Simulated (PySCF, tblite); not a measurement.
**C₃H₂F₆: geometry, infrared bands, NMR shifts, spin-spin couplings and electronic excitations**

What infrared bands, NMR shifts, spin-spin couplings and electronic excitations should C₃H₂F₆ (`FCC(F)(F)C(F)(F)F`) show?

Programs: tblite 0.8.0 and PySCF 2.14.0, with density-fitted response routines of our own. Each step states its level of theory. These are calculated values for one molecule in the gas phase, unless marked as measured. Atoms count from 0, in the outputs and in this text.

### Step 1. The molecule as given

11 atoms, charge 0, multiplicity 1; geometry from: GFN2-xTB.

Bonds of the start (Å): F0–C1 1.36, C1–C2 1.53, C2–F3 1.35, C2–F4 1.35, C2–C5 1.56, C5–F6 1.33, C5–F7 1.34, C5–F8 1.33, C1–H9 1.10, C1–H10 1.10.

### Step 2. Harmonic vibrations with GFN2-xTB

What the job is given:

```
{"job": {"kind": "ir", "xc": "GFN2-xTB", "basis": "xTB"}, "charge": 0, "multiplicity": 1}
F      1.245161     1.437780    -0.495158
C      1.289190     0.088856    -0.353571
C      0.083331    -0.405838     0.454057
F      0.007597    -1.752277     0.338246
F      0.226204    -0.147025     1.770142
C     -1.269476     0.196433    -0.024816
F     -1.400864     1.463133     0.345593
F     -1.351794     0.143866    -1.356889
F     -2.298365    -0.485214     0.468420
H      1.264892    -0.363566    -1.351103
H      2.209550    -0.173477     0.179116
```

**Question.** This job is followed by: PBE0-D3(BJ)/def2-SVP geometry optimisation, gas phase; GIAO PBE0/pcSseg-1 NMR shielding, non-relativistic, gas phase; B3LYP/pcJ-1 indirect spin-spin coupling, non-relativistic, gas phase; TDDFT CAM-B3LYP/def2-SVPD, vertical, gas phase, core orbitals frozen in the response; GIAO KT3/pcSseg-2 NMR shielding, non-relativistic, gas phase. What will the session give for the following? strongest single infrared mode (GFN2-xTB); zero-point energy (GFN2-xTB); point group; rotational constants (main isotopes); ¹³C shifts against TMS (PBE0/pcSseg-1); ¹H shifts against TMS (PBE0/pcSseg-1, means over atoms taken as alike); ¹⁹F shifts against CFCl3 (PBE0/pcSseg-1, means over atoms taken as alike); largest coupling of the table (B3LYP/pcJ-1); lowest singlet (CAM-B3LYP/def2-SVPD); brightest single state of those computed; lowest triplet; vertical ionisation energy (ΔSCF); range of the shift of F6.

**Answer**, as computed:

| quantity | value |
| --- | --- |
| strongest single infrared mode (GFN2-xTB) | 1128 cm⁻¹, 362 km/mol |
| zero-point energy (GFN2-xTB) | 33.6 kcal/mol |
| point group | C1 |
| rotational constants (main isotopes) | 2.07, 1.56, 1.31 GHz |
| ¹³C shifts against TMS (PBE0/pcSseg-1) | 124.3, 114.7, 80.9 ppm |
| ¹H shifts against TMS (PBE0/pcSseg-1, means over atoms taken as alike) | 4.63 ppm |
| ¹⁹F shifts against CFCl3 (PBE0/pcSseg-1, means over atoms taken as alike) | -95.9, -144.4, -261.4 ppm |
| measured, and computed on the same scale | F0 δ -243.0, -261.4 ppm |
| largest coupling of the table (B3LYP/pcJ-1) | ¹J(C,F) C5–F6, -355.0 Hz |
| lowest singlet (CAM-B3LYP/def2-SVPD) | 9.45 eV (131 nm), f = 0.010 |
| brightest single state of those computed | state 9, 11.44 eV, f = 0.087 |
| lowest triplet | 8.95 eV |
| vertical ionisation energy (ΔSCF) | 12.97 eV |
| range of the shift of F6 | -111.4 to -95.9 ppm |

No mode is imaginary among the 27: a minimum at this level. The strongest single mode, at 1128 cm⁻¹, moves mainly C5. Unscaled tight-binding wavenumbers are off by several per cent, some by more. Its intensities can rank the bands wrongly. Relaxing lowered the energy by 0.048 eV in 8 steps; the close pair that moved most is C1–C2, from 1.533 to 1.516 Å. The one measured ¹⁹F shift is missed by -18.4 ppm (computed less measured, unscaled). Vibration, temperature and solvent are missing from the calculation, and it holds one conformer, so part of the miss against the measured shifts is not the functional's. Couplings across rotatable bonds belong to this one conformer; where others are populated, the observed values are averages. Density functionals describe couplings to fluorine poorly, F–F couplings above all, so those rows are rough. The lowest singlet, at 9.45 eV, is HOMO→LUMO+1 0.56, HOMO→LUMO 0.31 and is weak; of the 10 states computed, the strongest absorption comes from state 9 at 11.44 eV. The lowest triplet lies 0.50 eV below the lowest singlet (triplets in Tamm-Dancoff, singlets in full TDDFT). ΔSCF puts the ionisation energy at 12.97 eV, 1.05 eV above −ε(HOMO).

**Sources of the measured values.**

Wikipedia, Fluorine-19 nuclear magnetic resonance spectroscopy reports: ¹⁹F shift of F0 against CFCl3 (phase not stated) -243 ppm.

Wall-clock times with 11 atoms in the input, where recorded: PBE0/pcSseg-1 NMR shielding, 16 s; PBE0-D3(BJ)/def2-SVP geometry optimisation, 70 s; B3LYP/pcJ-1 indirect spin-spin coupling, 74 s; KT3/pcSseg-2 NMR shielding, 81 s; TDDFT CAM-B3LYP/def2-SVPD, 3.1 min. They ran on one thread (processor not recorded). Each time covers all that its run computed.
